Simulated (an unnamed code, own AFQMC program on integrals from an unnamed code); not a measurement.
**PtN₂ (triplet): AFQMC on the coupled-cluster ladder at angle Pt1–N2–N3 = 90.5°, def2-SVP**

Aim: compute PtN₂ (triplet) with auxiliary-field quantum Monte Carlo on the same integrals as coupled cluster, and set the energies side by side.

Method: def2-SVP, frozen cores; program: unnamed code, Gaussian basis, and an in-house AFQMC program on its integrals; all values are calculated.

Plan: PBE (unrestricted); CCSD(T) on UHF; r2SCAN (unrestricted); PBE0 (unrestricted); B3LYP (unrestricted); wB97M-V (unrestricted); B2PLYP (unrestricted); CCSDT(Q) on UHF; Phaseless AFQMC, CISD trial on UHF.

3 further runs of the same task are left out: 3 that didn't finish.

## Step 1: The geometry

The geometry derives from a PBE0/def2-TZVP stationary point (not a proven minimum). One angle is set to the value named; bond lengths are kept. No spin-orbit coupling is included. Elements past krypton take def2 core potentials.

3 atoms, charge 0, spin multiplicity 3.

Atoms are counted from 1 here; the program's logs count them from 0.

Bond lengths: Pt1–N2 2.093 Å, Pt1–N3 2.371 Å, N2–N3 1.097 Å. Angles: N2–Pt1–N3 27.6°, Pt1–N2–N3 90.5°, Pt1–N3–N2 61.9°.

## Step 2: PBE (unrestricted)

Contents of in.yaml:

```yaml
crystal:
  periodic: [false, false, false]
  atoms:
    - {symbol: Pt, position_ang: [0.000000, 0.119787, 0.244458]}
    - {symbol: N, position_ang: [0.000000, -1.246504, -1.340688]}
    - {symbol: N, position_ang: [0.000000, -0.421881, -2.064096]}
basis:
  gaussian: {orbitals: def2-SVP}
magnetization: {spin_polarized: true, initial_magnetization: 2}
hamiltonian: {xc: {name: PBE}}
output: {orbitals: {seedname: orbitals}}
```

Launch:

```bash
dft run in.yaml --threads 1 --pin off --events-out ev --progress --plain --max-ram 5632MiB --backend cpu
```

What it wrote:

```text
Functional definition: PBE
  name "PBE"
  cite "Perdew, Burke & Ernzerhof, Phys. Rev. Lett. 77, 3865 (1996) doi:10.1103/PhysRevLett.77.3865"
  parent pbe
  parameter kappa = 0.804
  parameter beta = 0.06672455060314922
  exchange = pbe_x(kappa = kappa, mu = beta*pi^2/3)
  correlation = pbe_c(beta = beta)
677 factors; their error is unknown
mean field evaluation 1: about -6218.1596 eV, gradient 2.2e1 eV
mean field evaluation 2: about -6213.7908 eV, gradient 3.5e1 eV
mean field evaluation 4: about -6220.6387 eV, gradient 5.7e0 eV
mean field evaluation 8: about -6220.7960 eV, gradient 4.2e-1 eV
mean field evaluation 16: about -6220.7426 eV, gradient 1.3e-2 eV
mean field evaluation 32: about -6220.7426 eV, gradient 9.8e-7 eV
mean field evaluation 64: about -6220.6208 eV, gradient 1.3e-1 eV
mean field evaluation 96: about -6216.7483 eV, gradient 1.5e1 eV
mean field evaluation 128: about -6220.6255 eV, gradient 1.5e-2 eV
mean field -6220.74261947 eV, -228.6080746949 hartree, gradient 9.9e-7 eV, S^2 2.003052; 10 other end points of the search recorded, 0 dependent functions left out
reference -6220.74265476 eV, -228.6080759916 hartree; 17, 15 occupied and 43, 45 virtual orbitals, 677 factors
Total energy: -6220.74265476 eV, -228.6080759916 hartree
```

Run time: 11 s. Hardware: 1 thread of AMD EPYC 7R13 (Zen 3), shared host; peak memory 0.73 GiB.

From the report: ⟨S²⟩ of the determinant 2.003 (pure triplet: 2.00).

## Step 3: CCSD(T) on UHF

Changes to in.yaml since step 2:

```diff
@@ -9,3 +9,2 @@
 magnetization: {spin_polarized: true, initial_magnetization: 2}
-hamiltonian: {xc: {name: PBE}}
-output: {orbitals: {seedname: orbitals}}
+correlation: {method: ccsd_t, electrons: outside_noble_gas, hamiltonian_folder: ham}
```

Launch:

```bash
dft run in.yaml --threads 1 --pin off --events-out ev --progress --plain --max-ram 16896MiB --backend cuda --devices 0, --max-vram 18GiB
```

What it wrote:

```text
Functional definition: HF
  name "HF"
  cite "Fock, Z. Phys. 61, 126 (1930) doi:10.1007/BF01340294"
  parent pbe
  exchange = exact_x
  correlation = 0
610 factors; integrals over basis functions are off by at most 1.1e-3 eV
mean field evaluation 1: about -6179.1312 eV, gradient 1.9e1 eV
mean field evaluation 2: about -6179.4101 eV, gradient 2.0e1 eV
mean field evaluation 4: about -6182.1072 eV, gradient 2.9e0 eV
mean field evaluation 8: about -6182.2393 eV, gradient 3.2e-1 eV
mean field evaluation 16: about -6182.2523 eV, gradient 1.2e-1 eV
mean field evaluation 32: about -6180.6690 eV, gradient 2.4e0 eV
mean field evaluation 64: about -6182.2765 eV, gradient 2.0e-5 eV
mean field evaluation 96: about -6182.2317 eV, gradient 1.2e0 eV
mean field evaluation 128: about -6182.2478 eV, gradient 1.7e0 eV
mean field evaluation 160: about -6182.2151 eV, gradient 2.6e-1 eV
mean field evaluation 192: about -6182.1779 eV, gradient 3.7e-1 eV
mean field evaluation 224: about -6182.1024 eV, gradient 1.9e-3 eV
mean field evaluation 256: about -6182.1017 eV, gradient 3.2e-2 eV
mean field evaluation 288: about -6182.2764 eV, gradient 9.3e-2 eV
mean field evaluation 320: about -6180.7296 eV, gradient 1.0e1 eV
mean field evaluation 352: about -6182.0522 eV, gradient 7.6e-1 eV
mean field evaluation 384: about -6182.1024 eV, gradient 2.5e-4 eV
mean field evaluation 416: about -6182.0243 eV, gradient 2.6e0 eV
mean field evaluation 448: about -6182.0639 eV, gradient 2.0e-1 eV
mean field evaluation 480: about -6181.4551 eV, gradient 2.7e0 eV
mean field evaluation 512: about -6182.0029 eV, gradient 6.2e-1 eV
mean field evaluation 544: about -6181.7530 eV, gradient 9.8e-3 eV
mean field evaluation 576: about -6179.2529 eV, gradient 1.8e-2 eV
mean field evaluation 608: about -6178.7400 eV, gradient 4.9e0 eV
mean field evaluation 640: about -6179.4436 eV, gradient 3.7e-1 eV
mean field evaluation 672: about -6179.4663 eV, gradient 6.1e-2 eV
mean field evaluation 704: about -6178.8024 eV, gradient 7.3e-1 eV
mean field evaluation 736: about -6180.3913 eV, gradient 1.5e1 eV
mean field evaluation 768: about -6182.0654 eV, gradient 1.3e-1 eV
mean field evaluation 800: about -6182.0762 eV, gradient 2.9e-4 eV
mean field evaluation 832: about -6182.0745 eV, gradient 2.0e-1 eV
mean field evaluation 864: about -6180.2131 eV, gradient 1.2e0 eV
mean field evaluation 896: about -6179.7649 eV, gradient 4.8e-2 eV
mean field evaluation 928: about -6179.9934 eV, gradient 1.9e-1 eV
mean field evaluation 960: about -6180.0710 eV, gradient 2.7e-4 eV
mean field evaluation 992: about -6179.2785 eV, gradient 6.4e-1 eV
mean field evaluation 1024: about -6179.2254 eV, gradient 1.4e0 eV
mean field evaluation 1056: about -6176.4156 eV, gradient 1.7e1 eV
mean field -6182.27654816 eV, -227.1944726474 hartree, gradient 2.5e-6 eV, S^2 2.024930; 24 other end points of the search recorded, 0 dependent functions left out
determinant -6182.27654816 eV, -227.1944726474 hartree, with singles and doubles -6196.54309462 eV, -227.7187585597 hartree
determinant -6182.10235261 eV, -227.1880710789 hartree, with singles and doubles -6196.42363512 eV, -227.7143685037 hartree
determinant -6182.07618003 eV, -227.1871092543 hartree, with singles and doubles -6196.40613485 eV, -227.7137253807 hartree
determinant -6181.99381758 eV, -227.1840824901 hartree, with singles and doubles -6196.29079781 eV, -227.7094868226 hartree
determinant -6181.75304448 eV, -227.1752342420 hartree, with singles and doubles -6196.06179103 eV, -227.7010709787 hartree
determinant -6180.07099421 eV, -227.1134200346 hartree, with singles and doubles -6194.25819474 eV, -227.6347900376 hartree
determinant -6180.05408720 eV, -227.1127987135 hartree, with singles and doubles -6194.32497524 eV, -227.6372441757 hartree
determinant -6179.76513179 eV, -227.1021797979 hartree, with singles and doubles -6194.00713743 eV, -227.6255638518 hartree
determinant -6179.32940646 eV, -227.0861671875 hartree, with singles and doubles -6193.14437866 eV, -227.5938580516 hartree
determinant -6179.25294697 eV, -227.0833573532 hartree, with singles and doubles -6192.66602100 eV, -227.5762787320 hartree
determinant -6178.87411139 eV, -227.0694354024 hartree, with singles and doubles -6192.76965598 eV, -227.5800872473 hartree
determinant -6182.27654816 eV, -227.1944726474 hartree, with singles and doubles -6196.54623605 eV, -227.7188740049 hartree
determinant -6182.10235261 eV, -227.1880710789 hartree, with singles and doubles -6196.42580474 eV, -227.7144482360 hartree
determinant -6182.07618003 eV, -227.1871092543 hartree, with singles and doubles -6196.42179978 eV, -227.7143010564 hartree
determinant -6181.99381758 eV, -227.1840824901 hartree, with singles and doubles -6196.29985039 eV, -227.7098194991 hartree
determinant -6181.75304448 eV, -227.1752342420 hartree, with singles and doubles -6196.05799412 eV, -227.7009314451 hartree
6 core orbitals not correlated: weight in the atoms' cores, before any rotation towards them, 0.999 or more for the frozen orbitals, at most 0.000 for the correlated occupied ones
reference -6182.27654816 eV, -227.1944726474 hartree; 11, 9 occupied and 43, 45 virtual orbitals, 610 factors
second order -14.43450611 eV of doubles, -0.00000000 eV of singles
cycle   1  -14.26968708 eV  change    8.0e-7 eV  update   5.9e-6
perturbative correction -0.52484517 eV, -0.0192877041 hartree
Total energy: -6197.07108041 eV, -227.7381616795 hartree
```

Wall time 34 s (1 × NVIDIA H100 80GB HBM3 with 1 thread of AMD EPYC 7R13 (Zen 3), shared host); peak host memory 0.83 GiB.

From the report: ⟨S²⟩ of the determinant 2.025 (pure triplet: 2.00); correlation -14.7945 eV; T1 0.024; largest double amplitude 0.09.

This run also writes the integrals to the folder ham.

## Step 4: r2SCAN (unrestricted)

Changes to in.yaml since step 3:

```diff
@@ -9,2 +9,2 @@
 magnetization: {spin_polarized: true, initial_magnetization: 2}
-correlation: {method: ccsd_t, electrons: outside_noble_gas, hamiltonian_folder: ham}
+hamiltonian: {xc: {name: r2SCAN}}
```

Launch:

```bash
dft run in.yaml --threads 1 --pin off --events-out ev --progress --plain --max-ram 5632MiB --backend cpu
```

What it wrote:

```text
Functional definition: r2SCAN
  name "r2SCAN"
  cite "Furness, Kaplan, Ning, Perdew & Sun, J. Phys. Chem. Lett. 11, 8208 (2020) doi:10.1021/acs.jpclett.0c02405"
  cite "Furness, Kaplan, Ning, Perdew & Sun, J. Phys. Chem. Lett. 11, 9248 (2020) doi:10.1021/acs.jpclett.0c03077"
  parent r2scan
  parameter k0 = 0.174
  parameter k1 = 0.065
  parameter a1 = 4.9479
  exchange = r2scan_x(k0 = k0, k1 = k1, a1 = a1)
  correlation = r2scan_c
677 factors; their error is unknown
mean field evaluation 1: about -6220.6419 eV, gradient 1.8e1 eV
mean field evaluation 2: about -6220.1480 eV, gradient 2.2e1 eV
mean field evaluation 4: about -6222.4798 eV, gradient 3.2e0 eV
mean field evaluation 8: about -6222.5324 eV, gradient 1.5e-1 eV
mean field evaluation 16: about -6222.4907 eV, gradient 4.6e-2 eV
mean field evaluation 32: about -6222.4916 eV, gradient 6.4e-5 eV
mean field evaluation 64: about -6222.3845 eV, gradient 4.3e-2 eV
mean field evaluation 96: about -6222.3967 eV, gradient 4.5e-1 eV
mean field evaluation 128: about -6222.4885 eV, gradient 1.1e-1 eV
mean field -6222.49158626 eV, -228.6723480388 hartree, gradient 9.5e-6 eV, S^2 2.007167; 10 other end points of the search recorded, 0 dependent functions left out
reference -6222.49160086 eV, -228.6723485752 hartree; 17, 15 occupied and 43, 45 virtual orbitals, 677 factors
Total energy: -6222.49160086 eV, -228.6723485752 hartree
```

Wall time 35 s (1 thread of AMD EPYC 7R13 (Zen 3), shared host); peak memory 0.73 GiB.

From the report: ⟨S²⟩ of the determinant 2.007 (pure triplet: 2.00).

## Step 5: PBE0 (unrestricted)

Changes to in.yaml since step 4:

```diff
@@ -9,2 +9,3 @@
 magnetization: {spin_polarized: true, initial_magnetization: 2}
-hamiltonian: {xc: {name: r2SCAN}}
+hamiltonian: {xc: {name: PBE0}}
+output: {orbitals: {seedname: orbitals}}
```

Same command.

What it wrote:

```text
Functional definition: PBE0
  name "PBE0"
  cite "Adamo & Barone, J. Chem. Phys. 110, 6158 (1999) doi:10.1063/1.478522"
  cite "Perdew, Burke & Ernzerhof, Phys. Rev. Lett. 77, 3865 (1996) doi:10.1103/PhysRevLett.77.3865"
  parent pbe
  parameter a = 0.25
  parameter kappa = 0.804
  parameter beta = 0.06672455060314922
  exchange = (1 - a)*pbe_x(kappa = kappa, mu = beta*pi^2/3) + a*exact_x
  correlation = pbe_c(beta = beta)
610 factors; integrals over basis functions are off by at most 1.1e-3 eV
mean field evaluation 1: about -6217.6500 eV, gradient 1.5e1 eV
mean field evaluation 2: about -6217.8619 eV, gradient 1.5e1 eV
mean field evaluation 4: about -6218.8973 eV, gradient 1.4e0 eV
mean field evaluation 8: about -6219.0995 eV, gradient 2.6e-1 eV
mean field evaluation 16: about -6219.1037 eV, gradient 2.3e-2 eV
mean field evaluation 32: about -6219.1039 eV, gradient 2.1e-4 eV
mean field evaluation 64: about -6219.1039 eV, gradient 1.1e-5 eV
mean field -6219.10388797 eV, -228.5478524228 hartree, gradient 1.1e-5 eV, S^2 2.004220; 4 other end points of the search recorded, 0 dependent functions left out
reference -6219.10391401 eV, -228.5478533798 hartree; 17, 15 occupied and 43, 45 virtual orbitals, 610 factors
Total energy: -6219.10391401 eV, -228.5478533798 hartree
```

Run time: 5.5 s. Hardware: 1 thread of AMD EPYC 7R13 (Zen 3), shared host; peak memory 0.73 GiB.

From the report: ⟨S²⟩ of the determinant 2.004 (pure triplet: 2.00).

## Step 6: B3LYP (unrestricted)

Changes to in.yaml since step 5:

```diff
@@ -9,3 +9,2 @@
 magnetization: {spin_polarized: true, initial_magnetization: 2}
-hamiltonian: {xc: {name: PBE0}}
-output: {orbitals: {seedname: orbitals}}
+hamiltonian: {xc: {name: B3LYP}}
```

Launched as before.

What it wrote:

```text
Functional definition: B3LYP
  name "B3LYP"
  cite "Stephens, Devlin, Chabalowski & Frisch, J. Phys. Chem. 98, 11623 (1994) doi:10.1021/j100096a001"
  cite "Becke, Phys. Rev. A 38, 3098 (1988) doi:10.1103/PhysRevA.38.3098"
  cite "Lee, Yang & Parr, Phys. Rev. B 37, 785 (1988) doi:10.1103/PhysRevB.37.785"
  cite "Vosko, Wilk & Nusair, Can. J. Phys. 58, 1200 (1980) doi:10.1139/p80-159"
  parameter a0 = 0.2
  parameter ax = 0.72
  parameter ac = 0.81
  exchange = (1 - a0 - ax)*slater_x + ax*b88_x + a0*exact_x
  correlation = (1 - ac)*vwn_rpa_c + ac*lyp_c
610 factors; integrals over basis functions are off by at most 1.1e-3 eV
mean field evaluation 1: about -6222.1892 eV, gradient 1.7e1 eV
mean field evaluation 2: about -6222.2571 eV, gradient 1.8e1 eV
mean field evaluation 4: about -6223.6874 eV, gradient 2.2e0 eV
mean field evaluation 8: about -6223.8573 eV, gradient 2.3e-1 eV
mean field evaluation 16: about -6223.8609 eV, gradient 2.9e-2 eV
mean field evaluation 32: about -6223.8611 eV, gradient 6.6e-5 eV
mean field -6223.86114700 eV, -228.7226784678 hartree, gradient 9.0e-6 eV, S^2 2.002971; 4 other end points of the search recorded, 0 dependent functions left out
reference -6223.86133413 eV, -228.7226853445 hartree; 17, 15 occupied and 43, 45 virtual orbitals, 610 factors
Total energy: -6223.86133413 eV, -228.7226853445 hartree
```

Run time: 5.5 s. Hardware: 1 thread of AMD EPYC 7R13 (Zen 3), shared host; peak memory 0.73 GiB.

From the report: ⟨S²⟩ of the determinant 2.003 (pure triplet: 2.00).

## Step 7: wB97M-V (unrestricted)

Changes to in.yaml since step 6:

```diff
@@ -9,2 +9,3 @@
 magnetization: {spin_polarized: true, initial_magnetization: 2}
-hamiltonian: {xc: {name: B3LYP}}
+hamiltonian: {xc: {name: wB97M-V}}
+output: {orbitals: {seedname: orbitals}}
```

Launched as before.

What it wrote:

```text
Functional definition: wB97M-V
  name "wB97M-V"
  cite "Mardirossian & Head-Gordon, J. Chem. Phys. 144, 214110 (2016) doi:10.1063/1.4952647"
  cite "Becke, J. Chem. Phys. 107, 8554 (1997) doi:10.1063/1.475007"
  cite "Vydrov & Van Voorhis, J. Chem. Phys. 133, 244103 (2010) doi:10.1063/1.3521275"
  # Of w^i u^j: cxij and so on, Table III.
  parameter omega = 0.3/bohr
  parameter cx = 0.15
  parameter cx01 = 1.007
  parameter cx10 = 0.259
  parameter css00 = 0.443
  parameter css04 = -1.437
  parameter css10 = -4.535
  parameter css20 = -3.390
  parameter css43 = 4.278
  parameter cos00 = 1.000
  parameter cos10 = 1.358
  parameter cos20 = 2.924
  parameter cos21 = -8.812
  parameter cos60 = -1.390
  parameter cos61 = 9.142
  parameter b = 6.0
  parameter c = 0.01
  gx(w, u) = 1 - cx + cx01*u + cx10*w
  gss(w, u) = css00 + css04*u^4 + css10*w + css20*w^2 + css43*w^4*u^3
  gos(w, u) = cos00 + cos10*w + (cos20 + cos21*u)*w^2 + (cos60 + cos61*u)*w^6
  exchange = spin_sum(e_x_unif_sr(omega)*gx(b97_w, b97_u_x)) + cx*exact_x_sr(omega) + exact_x_lr(omega)
  correlation = spin_sum(e_c_pw_mod_same_spin*gss(b97_w, b97_u_same))
      + integral(e_c_pw_mod_opposite_spin*gos(b97_w_opposite, b97_u_opposite)) + vv10(b, c)
610 factors; integrals over basis functions are off by at most 1.1e-3 eV
140 factors; integrals over basis functions are off by at most 2.6e-5 eV
mean field evaluation 1: about -6217.8036 eV, gradient 1.5e1 eV
mean field evaluation 2: about -6218.2477 eV, gradient 1.5e1 eV
mean field evaluation 4: about -6219.2799 eV, gradient 8.4e-1 eV
mean field evaluation 8: about -6219.4124 eV, gradient 1.7e-1 eV
mean field evaluation 16: about -6219.4198 eV, gradient 4.6e-2 eV
mean field evaluation 32: about -6219.4206 eV, gradient 1.5e-3 eV
mean field evaluation 64: about -6219.1600 eV, gradient 2.9e0 eV
mean field -6219.42060809 eV, -228.5594916725 hartree, gradient 1.1e-5 eV, S^2 2.003475; 4 other end points of the search recorded, 0 dependent functions left out
reference -6219.42064449 eV, -228.5594930101 hartree; 17, 15 occupied and 43, 45 virtual orbitals, 610 factors
Total energy: -6219.42064449 eV, -228.5594930101 hartree
```

It took 22 s on 1 thread of AMD EPYC 7R13 (Zen 3), shared host; peak memory 0.73 GiB.

From the report: ⟨S²⟩ of the determinant 2.003 (pure triplet: 2.00).

## Step 8: B2PLYP (unrestricted)

Changes to in.yaml since step 7:

```diff
@@ -9,3 +9,3 @@
 magnetization: {spin_polarized: true, initial_magnetization: 2}
-hamiltonian: {xc: {name: wB97M-V}}
-output: {orbitals: {seedname: orbitals}}
+hamiltonian: {xc: {name: B2PLYP}}
+correlation: {electrons: outside_noble_gas}
```

Same command.

What it wrote:

```text
Functional definition: B2PLYP
  name "B2PLYP"
  cite "Grimme, J. Chem. Phys. 124, 034108 (2006) doi:10.1063/1.2148954"
  cite "Becke, Phys. Rev. A 38, 3098 (1988) doi:10.1103/PhysRevA.38.3098"
  cite "Lee, Yang & Parr, Phys. Rev. B 37, 785 (1988) doi:10.1103/PhysRevB.37.785"
  parameter a = 0.53
  parameter c = 0.27
  exchange = (1 - a)*b88_x + a*exact_x
  correlation = (1 - c)*lyp_c + c*(mp2_os + mp2_ss)
610 factors; integrals over basis functions are off by at most 1.1e-3 eV
mean field evaluation 1: about -6207.2033 eV, gradient 1.4e1 eV
mean field evaluation 2: about -6207.3703 eV, gradient 1.4e1 eV
mean field evaluation 4: about -6208.5252 eV, gradient 2.4e0 eV
mean field evaluation 8: about -6208.5734 eV, gradient 2.7e-1 eV
mean field evaluation 16: about -6208.5828 eV, gradient 5.0e-2 eV
mean field evaluation 32: about -6208.5842 eV, gradient 1.9e-3 eV
mean field evaluation 64: about -6208.4040 eV, gradient 3.4e0 eV
mean field -6208.58415721 eV, -228.1612594482 hartree, gradient 8.7e-7 eV, S^2 2.006478; 6 other end points of the search recorded, 0 dependent functions left out
6 core orbitals not correlated: weight in the atoms' cores, before any rotation towards them, 1.000 or more for the frozen orbitals, at most 0.000 for the correlated occupied ones
reference -6208.58427392 eV, -228.1612637370 hartree; 11, 9 occupied and 43, 45 virtual orbitals, 610 factors
second order -18.01895158 eV of doubles, -0.00000000 eV of singles
Total energy: -6213.44939085 eV, -228.3400534864 hartree
```

Run time: 9 s. Hardware: 1 thread of AMD EPYC 7R13 (Zen 3), shared host; peak memory 0.73 GiB.

From the report: ⟨S²⟩ of the determinant 2.006 (pure triplet: 2.00).

(Part 1 of 2 ends here.)
